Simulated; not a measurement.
# BaTiO3: further runs on a relaxed guess

Aim: for this structure of BaTiO3, compute bands, density of states and charges, tighten the relaxation, compute its phonons and see how the gap depends on the functional.

Program: an electronic-structure code. Level of theory: DFT PBE, scalar-relativistic, plane waves, PAW, unless a step names another level. These are calculated values, not measurements.

1 further run of the same task is left out (set aside as unsound or not needed).

**Experimental background.**

From “X-ray diffractometry for the structure determination of a submicrometre single powder grain”, 2009, pmc:2678016, for a bulk crystal of BaTiO3 at 300 K: lattice constant a 3.9905 ± 0.0013 Å.

How close the calculation comes is told below.

**1. The system as given**

It takes space group P4mm (No. 99, tetragonal). The conventional cell has a = 3.985 Å, b = 3.985 Å, c = 4.201 Å, α = 90.00°, β = 90.00°, γ = 90.00°. Ba (site symmetry 4mm) has 12 O at 2.80 to 2.99 Å as nearest neighbours. Ti (site symmetry 4mm) has 5 O at 1.81 to 2.00 Å as nearest neighbours. Around O (site symmetry 4mm) lie 1 Ti at 1.81 Å. Around O (site symmetry 2mm) lie 2 Ti at 2.00 Å and 2 Ba at 2.80 Å.

As a file:

```xyz
5
Lattice="3.9854 0.0000 0.0000 0.0000 3.9854 0.0000 0.0000 0.0000 4.2015" Properties=species:S:1:pos:R:3 pbc="T T T"
Ba    0.0000    0.0000   -0.0574
Ti    1.9927    1.9927    1.9709
O     1.9927    1.9927    0.1589
O     1.9927    0.0000    2.1737
O     0.0000    1.9927    2.1737
```

At a tolerance of 0.02 Å it has space group P4mm (No. 99); it has 13.35 Å³/atom, an uncorrected energy of -3.10 eV/atom over the elements.

**2. Static run: bands, density of states and charges**

File input.yaml:

```yaml
crystal:
  lattice:
    - [3.985440644, 0.0, 0.0]
    - [0.0, 3.985440644, 0.0]
    - [0.0, 0.0, 4.2014877563]
  atoms:
    - { symbol: Ba, position: [0.0, 0.0, -0.0136527316] }
    - { symbol: Ti, position: [0.5, 0.5, 0.4691020404] }
    - { symbol: O, position: [0.5, 0.5, 0.0378268571] }
    - { symbol: O, position: [0.5, 0.0, 0.517361902] }
    - { symbol: O, position: [0.0, 0.5, 0.517361902] }
basis:
  ecutwfc: 420
kpoints:
  mp_grid: { grid: [8, 8, 8] }
  band_path:
    path:
      - [[0.0, 0.0, 0.0], [0.0, 0.5, 0.0], [0.5, 0.5, 0.0], [0.0, 0.0, 0.0], [0.0, 0.0, 0.5], [0.0, 0.5, 0.5], [0.5, 0.5, 0.5], [0.0, 0.0, 0.5]]
      - [[0.0, 0.5, 0.0], [0.0, 0.5, 0.5]]
      - [[0.5, 0.5, 0.0], [0.5, 0.5, 0.5]]
    npoints: 14
hamiltonian:
  xc: pbe
scf:
  occupations: { method: gaussian, width: 0.02 }
  n_extra_bands: 12
output:
  forces: true
  stress: true
  eigenvalues: true
  populations: true
  dos: { projected: true, de: 0.02, nscf_kmesh: { grid: [12, 12, 12] } }
  bader: true
```

Run with:

```
$ dft run input.yaml --threads 1 --pin off --max-ram 2560MiB --backend cpu --events-out ev --progress --plain --runs-dir out
```

The log of the run:

```text
Warning: RAYON_NUM_THREADS=1 ignored (pool sized by the plan → 1); use --threads N
scf.n_extra_bands = 12 over 20 filled bands (N_el = 40.0): the run solves 32 bands
Engine: dft, x86_64-unknown-linux-gnu
Pseudopotentials: kind: paw
Pseudopotential: Ba, paw, valence charge 10, recommended cutoff 420 eV (normal), Ba.paw
Pseudopotential: Ti, paw, valence charge 12, recommended cutoff 420 eV (normal), Ti.paw
Pseudopotential: O, paw, valence charge 6, recommended cutoff 420 eV (normal), O.paw
Functional definition: PBE
  parameter kappa = 0.804
  parameter beta = 0.06672455060314922
  exchange = pbe_x(kappa = kappa, mu = beta*pi^2/3)
  correlation = pbe_c(beta = beta)
Crystal: 5 atoms, lattice volume = 66.735 Å³
Basis set: ecut = 420 eV, 1303 PW (Γ), exchange–correlation on 54×54×60 points (8 copies of the dense FFT grid, shifted against one another)
Bands: 32, of which v1, the nominal top of the filled ones, is band 20 counted from 1 (19 counted from 0)
Symmetry: 8 space group operations
Space group: P4mm (ITA 99), of the structure as read, at distance tolerance 4.1e-5 Å
k-points: 75 of 512 (time reversal used)
Non-local potential: Ba, projectors of the file, l = 0: 3, l = 1: 2, l = 2: 2, l = 3: 2
Non-local potential: Ti, projectors of the file, l = 0: 3, l = 1: 2, l = 2: 3, l = 3: 1
Non-local potential: O, projectors of the file, l = 0: 2, l = 1: 2, l = 2: 1
PAW form: soft (Blöchl's): semilocal exchange-correlation on the pseudo side does not see the compensation charge
PAW one-centre angular grid: Ba, 194 points (default); XC on 64 Gauss nodes
PAW one-centre angular grid: Ti, 590 points (default); XC on 64 Gauss nodes
PAW one-centre angular grid: O, 110 points (default); XC on 64 Gauss nodes
Initial density: superposition of atomic densities (neutral atoms: chi_scale 0, normalization atom), corrected by the library's trained network
Initial wavefunctions: pseudopotential atomic-orbital guess
Functional: x = pbe(κ = 0.804, μ = 0.2195149727645171), c = pbe(β = 0.06672455060314922)
SCF iter   1: F=—  HF=-10159.618723 eV  |F-HF|=—  |Δ(HF+E_count)|=         —  Δρ=1.57e-3  dr2=1.23e-3  ethr=1.77e-3  ⟨swp⟩=6.9  Hψ=12790  notcnv=0  defer=49
preconditioner: auto → Resta (q_TF=auto, 2.505 Å⁻¹)  ε∞=4.1  [insulator: Δε(μ)=1.819 eV  Ē_g=14.570 eV  σ=0.020 eV  W_gap=1.00  n_scr=18 (ndim 8)  ℏωp=25.7 eV  f_vac=0.000  D(μ)=0.00/eV (n_scr^D=0)  ε∞_Penn≈4.1]
SCF iter   2: F=—  HF=-10159.619295 eV  |F-HF|=—  |Δ(HF+E_count)|=   5.72e-4  Δρ=8.43e-4  dr2=3.65e-4  ethr=3.07e-6  ⟨swp⟩=2.0  Hψ=4522  notcnv=0  defer=306
SCF iter   3: F=—  HF=-10159.619423 eV  |F-HF|=—  |Δ(HF+E_count)|=   1.28e-4  Δρ=3.15e-4  dr2=5.91e-5  ethr=9.13e-7  ⟨swp⟩=2.3  Hψ=2721  notcnv=0  defer=306
SCF iter   4: F=—  HF=-10159.619150 eV  |F-HF|=—  |Δ(HF+E_count)|=   2.73e-4  Δρ=7.54e-5  dr2=4.13e-6  ethr=1.48e-7  ⟨swp⟩=2.9  Hψ=3578  notcnv=0  defer=306
SCF iter   5: F=—  HF=-10159.619150 eV  |F-HF|=—  |Δ(HF+E_count)|=   1.71e-7  Δρ=1.73e-5  dr2=2.23e-7  ethr=1.03e-8  ⟨swp⟩=2.6  Hψ=3136  notcnv=0  defer=306
SCF iter   6: F=-10159.619150 eV  HF=-10159.619150 eV  |F-HF|=1.20e-9  |Δ(HF+E_count)|=   3.10e-8  Δρ=3.94e-6  dr2=1.41e-8  ethr=2.50e-10  ⟨swp⟩=11.4  Hψ=13446  notcnv=0
SCF 1 converged in 6 iterations: F = -10159.619150 eV  dr2 = 1.41e-8
NSCF: frozen V_eff on 129 k-points
NSCF: frozen V_eff on 196 k-points
SCF converged after 6 iterations
Free energy (F): -10159.619150 eV
Harris-Foulkes:  -10159.619150 eV  (|F-HF|=1.20e-9)
Internal energy: -10159.619150 eV  (E = F + TS)
E sigma→0 (E₀):  -10159.619150 eV
Fermi energy:    10.895326 eV
--- Per-component energies (eV) ---
  E_band       = -161.610413
  E_kinetic    = 968.611348
  E_local      = -2178.098919  (includes V_loc(G=0)·N_el)
  E_nonlocal   = 203.758592
  E_hartree    = 849.310033
  E_xc         = -490.885260
  E_vxc        = -545.309399  (∫ρ·V_xc dr)
  E_paw        = -6744.632009  (= ΣΔE_a)
  E_vpaw       = -309.197995  (= ΣTr[D̂ρ^β])
  E_aug_tail   = 0.007430  (compensation charges beyond the density's cutoff)
  E_ewald      = -2767.690364
  E_smearing   = -0.000000  (= −TS)
  E_closure    = -0.000000  (closes the sum)
  Σ components = -10159.619150   (vs F -10159.619150, Δ=0.00e0)
--- Forces (eV/Å), atoms counted from 1 ---
  atom   1  Ba    -0.00000000     0.00000000    -0.00024636
  atom   2  Ti     0.00000000     0.00000000    -0.00135579
  atom   3  O      0.00000000     0.00000000     0.00087453
  atom   4  O     -0.00000000     0.00000000     0.00034803
  atom   5  O      0.00000000    -0.00000000     0.00034803
  max |Σ_I F_I| component: 3.16e-5 eV/Å
--- Stress (GPa, compression-positive) ---
       -0.007638       0.000000       0.000000
        0.000000      -0.007638       0.000000
        0.000000       0.000000       0.007028
  P = ⅓ Tr σ = -0.0027 GPa (-0.027 kbar)
--- Band table (eV; the first three rows and the last of 75) ---
  k-point 0: bands = ["-46.5908", "-22.9375", "-22.8013", "-22.8013", "-15.0534", "-6.9985", "-6.4217", "-6.2569", "-0.2700", "-0.1937", "-0.1937", "7.4211", "7.5442", "7.5442", "8.2330", "8.2330", "8.6261", "9.0720", "9.4269", "9.4269", "11.8171", "12.4509", "12.4509", "14.0343", "14.2441", "14.5786", "15.1559", "16.7024", "18.1415", "18.1415", "18.3132", "20.6919"]
  k-point 1: bands = ["-46.5908", "-22.9417", "-22.8011", "-22.8011", "-15.0425", "-7.0017", "-6.4267", "-6.2539", "-0.2039", "-0.1793", "-0.1793", "7.1900", "7.5003", "7.5003", "8.1451", "8.1451", "8.5245", "8.8654", "9.4057", "9.4057", "11.8309", "12.6017", "12.6017", "14.0341", "14.5408", "14.8146", "15.3772", "17.0427", "18.2686", "18.2840", "18.2840", "20.6968"]
  k-point 2: bands = ["-46.5906", "-22.9519", "-22.8007", "-22.8007", "-15.0161", "-7.0387", "-6.4037", "-6.2464", "-0.1439", "-0.1439", "-0.0452", "6.6656", "7.3778", "7.3778", "7.9760", "7.9760", "8.3009", "8.4432", "9.3492", "9.3492", "11.8648", "12.9558", "12.9558", "14.0344", "15.1524", "15.3959", "15.9553", "17.9926", "18.1617", "18.6305", "18.6305", "20.4808"]
  k-point 74: bands = ["-46.5886", "-22.9601", "-22.8494", "-22.8494", "-14.8298", "-6.3760", "-6.0597", "-6.0597", "-0.9153", "-0.9153", "-0.7070", "5.5092", "6.1784", "6.2517", "7.2733", "7.3965", "7.3965", "9.5089", "9.5089", "9.9735", "13.9654", "13.9654", "14.0751", "15.9837", "16.4093", "16.4093", "17.4529", "17.6369", "19.4841", "20.0976", "20.2857", "20.2857"]
--- Löwdin populations: 5 sites ---
  site symbol       q [e]
     0     Ba      8.2318
     1     Ti     10.8002
     2      O      6.8446
     3      O      6.8848
     4      O      6.8848
  spilling = 0.008845 (of n_electrons = 40.000000)
--- Bader charges: 5 sites ---
  site symbol  charge [e]  shift [e]
     0     Ba      1.5430     0.0000
     1     Ti      2.1901     0.0042
     2      O     -1.2132     0.0025
     3      O     -1.2600     0.0009
     4      O     -1.2600     0.0009
  estimated error of the sums over rays = 4.6e-4 e
```

Wall time 1.7 min (1 thread of Intel Xeon Platinum 8375C at 2.90GHz (Ice Lake), shared host); peak memory 0.58 GiB.

Site by site:

| atom | Löwdin electrons | Bader charge (e) | Bader volume (Å³) |
| --- | --- | --- | --- |
| Ba1 | 8.23 | +1.54 | 21.1 |
| Ti2 | 10.80 | +2.19 | 7.4 |
| O3 | 6.84 | -1.21 | 12.7 |
| O4 | 6.88 | -1.26 | 12.8 |
| O5 | 6.88 | -1.26 | 12.8 |

The Löwdin counts miss 0.35 of the 40 electrons, which the atomic orbitals do not span, so they are no charges.

From bands.tsv, the levels nearest the gap at the path's corners, in eV from the valence-band top:

```tsv
point	band 17	band 18	band 19	band 20	band 21	band 22	band 23	band 24
Γ	-1.35	-0.90	-0.55	-0.55	1.84	2.48	2.48	4.06
X	-1.95	-1.69	-1.56	-1.31	2.54	3.46	3.57	4.13
M	-2.01	-1.13	-1.13	-0.03	3.61	3.61	3.95	4.12
Γ	-1.35	-0.90	-0.55	-0.55	1.84	2.48	2.48	4.06
Z	-2.03	-1.95	-0.71	-0.71	1.94	3.47	3.47	4.06
R	-1.84	-1.15	-1.06	-0.49	3.50	3.52	3.76	4.83
A	-2.58	-0.46	-0.46	0.00	3.99	3.99	4.10	6.01
Z	-2.03	-1.95	-0.71	-0.71	1.94	3.47	3.47	4.06
X	-1.95	-1.69	-1.56	-1.31	2.54	3.46	3.57	4.13
R	-1.84	-1.15	-1.06	-0.49	3.50	3.52	3.76	4.83
M	-2.01	-1.13	-1.13	-0.03	3.61	3.61	3.95	4.12
A	-2.58	-0.46	-0.46	0.00	3.99	3.99	4.10	6.01
```

Highest filled and lowest empty level along the path:

```
distance (1/Å)  highest filled (eV)  lowest empty (eV)
          0.00                -0.55               1.84
          0.23                -0.68               2.21
          0.45                -1.04               2.50
          0.68                -1.28               2.53
          0.90                -1.20               2.52
          1.13                -0.66               2.69
          1.35                -0.18               3.23
          1.58                -0.03               3.61
          1.90                -0.27               3.11
          2.21                -0.59               2.52
          2.53                -0.55               2.03
          2.80                -0.55               1.85
          3.01                -0.61               1.88
          3.23                -0.68               1.92
          3.44                -0.71               1.94
          3.66                -0.97               2.29
          3.89                -0.75               2.96
          4.11                -0.52               3.45
          4.34                -0.49               3.48
          4.57                -0.48               3.57
          4.79                -0.20               3.84
          5.02                 0.00               3.99
          5.33                -0.38               3.76
          5.65                -0.90               3.03
          5.97                -0.78               2.13
          6.18                -1.32               2.55
          6.40                -1.12               2.81
          6.61                -0.67               3.23
          6.82                -0.50               3.48
          6.98                -0.03               3.63
          7.20                -0.02               3.75
          7.41                -0.01               3.91
          7.63                 0.00               3.99
```

States per cell in windows of 1 eV, from dos.tsv and pdos.tsv (zero at the valence-band top):

```
from  to  total  Ti 3d  O 2p
  -4  -3   4.05   0.86  2.90
  -3  -2   6.01   0.85  4.73
  -2  -1   4.03   0.18  3.62
  -1   0   3.04   0.06  2.87
   0   1   0.00   0.00  0.00
   1   2   0.02   0.02  0.00
   2   3   1.61   1.34  0.21
   3   4   4.33   3.28  0.83
   4   5   1.33   0.96  0.17
   5   6   1.65   0.86  0.29
   6   7   2.37   0.72  0.39
```

A further 23 or so states lie below the table's range.

**3. Tight relaxation for the response runs, on the response runs' mesh and smearing**

File input.yaml:

```yaml
crystal:
  lattice:
    - [3.985440644, 0.0, 0.0]
    - [0.0, 3.985440644, 0.0]
    - [0.0, 0.0, 4.2014877563]
  atoms:
    - { symbol: Ba, position: [0.0, 0.0, -0.0136527316] }
    - { symbol: Ti, position: [0.5, 0.5, 0.4691020404] }
    - { symbol: O, position: [0.5, 0.5, 0.0378268571] }
    - { symbol: O, position: [0.5, 0.0, 0.517361902] }
    - { symbol: O, position: [0.0, 0.5, 0.517361902] }
basis:
  ecutwfc: 420
kpoints:
  mp_grid: { grid: [8, 8, 8] }
hamiltonian:
  xc: pbe
scf:
  occupations: { method: fixed }
output:
  forces: true
  stress: true
  eigenvalues: true
relax:
  adjacent_minimum: "off"
  f_tol: 0.001
  max_steps: 60
  cell: { stress_tol: 0.01 }
```

Run with:

```
$ dft run input.yaml --threads 1 --pin off --max-ram 2560MiB --backend cpu --events-out ev --progress --plain --runs-dir out
```

The log of the run, cut to the lines that bear on the results:

```text
Warning: RAYON_NUM_THREADS=1 ignored (pool sized by the plan → 1); use --threads N
[...]
Pseudopotentials: kind: paw
Pseudopotential: Ba, paw, valence charge 10, recommended cutoff 420 eV (normal), Ba.paw
Pseudopotential: Ti, paw, valence charge 12, recommended cutoff 420 eV (normal), Ti.paw
Pseudopotential: O, paw, valence charge 6, recommended cutoff 420 eV (normal), O.paw
Functional definition: PBE
[...]
Crystal: 5 atoms, lattice volume = 66.735 Å³
Basis set: ecut = 420 eV, 1303 PW (Γ), exchange–correlation on 54×54×60 points (8 copies of the dense FFT grid, shifted against one another)
Bands: 25, of which v1, the nominal top of the filled ones, is band 20 counted from 1 (19 counted from 0)
Symmetry: 8 space group operations
Space group: P4mm (ITA 99), of the structure as read, at distance tolerance 4.1e-5 Å
k-points: 75 of 512 (time reversal used)
[...]
  P = ⅓ Tr σ = -0.0021 GPa (-0.021 kbar)
--- Band table (eV; the first three rows and the last of 75) ---
[... band rows left out ...]
[...]
--- Relaxed structure (4 steps of the walk, 4 accepted, 1 SCFs on fresh bases) ---
  F+E_penalty+E_count = -10159.61914139 eV   max|allowed force component| = 7.002e-4 eV/Å   (the final SCF, on the basis selected at the relaxed cell)
  cell:  # Å, volume = 66.7456 Å³
    - [3.985185395223759, -9.60951834844853e-34, 1.9675193954173159e-19]
    - [-9.60951834844853e-34, 3.985185395223759, -5.866241354868272e-33]
    - [2.0741768322591108e-19, -6.184244962996811e-33, 4.202670651492542]
  atoms:
    - { symbol: Ba, position: [-2.3633651406970904e-20, 1.2081035175412055e-34, -0.013768118309888307] }
    - { symbol: Ti, position: [0.49999999999999994, 0.49999999999999994, 0.4690290478683433] }
    - { symbol: O, position: [0.49999999999999994, 0.49999999999999994, 0.03793912154557776] }
    - { symbol: O, position: [0.49999999999999994, -1.6913449245576856e-34, 0.5173999593979836] }
    - { symbol: O, position: [7.794964240439411e-21, 0.49999999999999994, 0.5173999593979836] }
```

Wall time 72 s (1 thread of Intel Xeon Platinum 8375C at 2.90GHz (Ice Lake), shared host); peak memory 0.46 GiB.

Step by step:

| step | energy from step 1 (eV/cell) | largest force component (eV/Å) | pressure (GPa) | volume (Å³) |
| --- | --- | --- | --- | --- |
| 1 | 0.0000 | 0.0012 | 0.00 | 66.74 |
| 2 | 0.0000 | 0.0021 | 0.00 | 66.74 |
| 3 | 0.0000 | 0.0011 | 0.00 | 66.74 |
| 4 | 0.0000 | 0.0007 | 0.00 | 66.75 |
| 5 | 0.0000 | 0.0007 | 0.00 | 66.75 |

Step 1 is the start. Step 5 repeats the geometry before it on a plane-wave basis chosen anew for that cell, so its energy need not be comparable with the rows above.

|  | before | after | change |
| --- | --- | --- | --- |
| a (Å) | 3.985 | 3.985 | 0.0 % |
| b (Å) | 3.985 | 3.985 | 0.0 % |
| c (Å) | 4.201 | 4.203 | 0.0 % |
| volume (Å³/atom) | 13.35 | 13.35 | 0.0 % |
| shortest distance (Å) | 1.812 | 1.812 | 0.0 % |
| space group (0.01 Å) | P4mm | P4mm | same |

The run keeps the 8 symmetry operations of the start, so it could not have lowered the symmetry.

[end of part 1 of 2]
